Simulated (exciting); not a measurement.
An input for exciting sodium (InPt):

input.xml

```xml
<input>
  <title>InPt</title>
  <structure speciespath="./" tshift="false">
    <crystal scale="1">
      <basevect>2.879001530320 1.846874695024 8.209306656625</basevect>
      <basevect>-3.006042148500 1.730996689062 8.280207291094</basevect>
      <basevect>-0.163873270075 -3.442359123689 8.216155024100</basevect>
    </crystal>
    <species speciesfile="Pt.xml" rmt="2.3">
      <atom coord="0.000000000000 0.000000000000 0.000000000000"/>
    </species>
    <species speciesfile="In.xml" rmt="2.3">
      <atom coord="0.500000000000 0.500000000000 0.500000000000"/>
    </species>
  </structure>
  <groundstate do="fromscratch" ngridk="5 5 5" rgkmax="8" gmaxvr="14" lmaxapw="10" lmaxmat="10" lmaxvr="8" stype="Methfessel-Paxton 1" swidth="0.00183747" nempty="50" ValenceRelativity="iora*" epsengy="1e-05" epspot="1e-05" maxscl="75" outputlevel="normal" mixer="lin" beta0="1" betadec="1">
    <libxc exchange="XC_GGA_X_AM05" correlation="XC_GGA_C_AM05"/>
    <spin spinorb="true"/>
  </groundstate>
  <properties>
    <masstensor vklem="0.8036343319 0.3481828341 0.3481828341" ndspem="1" deltaem="0.025"/>
  </properties>
</input>
```

Potentials or basis: all-electron LAPW+lo, shipped species files, valence relativity iora*.

The run is started by

```sh
$ OMP_NUM_THREADS=1 exciting_smp
```

Problem. How does this run end?

Solution. The run stopped without a result. It printed:

Output:

```text
================================================================================
EXCITING SODIUM started
All units are atomic (Hartree, Bohr, etc.)
================================================================================

********************************************************************************
* Ground-state run starting from atomic densities                              *
********************************************************************************

++++++++++++++++++++++++++++++++++++++++++++++++++++++++++++++++++++++++++++++++
[... 310 lines left out ...]
     moment in muffin-tin spheres :
         atom     1    Pt         :    -0.01618330    -0.02560998     0.01339718
         atom     2    In         :    -0.00027052    -0.00014689     0.00002296
     total moment in muffin-tins  :    -0.01645382    -0.02575687     0.01342014
     total moment                 :    -0.01246280    -0.04077178     0.01940945

 RMS change in effective potential (target) :   122.510      ( 0.100000E-04)
 Absolute change in total energy   (target) :   31387.7      ( 0.100000E-04)
 Charge distance                   (target) :  0.599231      ( 0.100000E-04)

++++++++++++++++++++++++++++++++++++++++++++++++++++++++++++++++++++++++++++++++
+ SCF iteration number :    7                                                  +
++++++++++++++++++++++++++++++++++++++++++++++++++++++++++++++++++++++++++++++++
```

On the terminal:

```text
Note: The following floating-point exceptions are signalling: IEEE_UNDERFLOW_FLAG IEEE_DENORMAL

Error(genlofr): degenerate local-orbital radial functions
 for species    1
 atom    1
 and local-orbital    5
 ZGESV returned INFO =        3

exciting has terminated
```

Time and hardware: the exciting run behind this (2 atoms in its input) lasted 1.9 min of wall time on one thread of AMD EPYC 9R45 (Zen 5). The host was shared, so the time is rough.
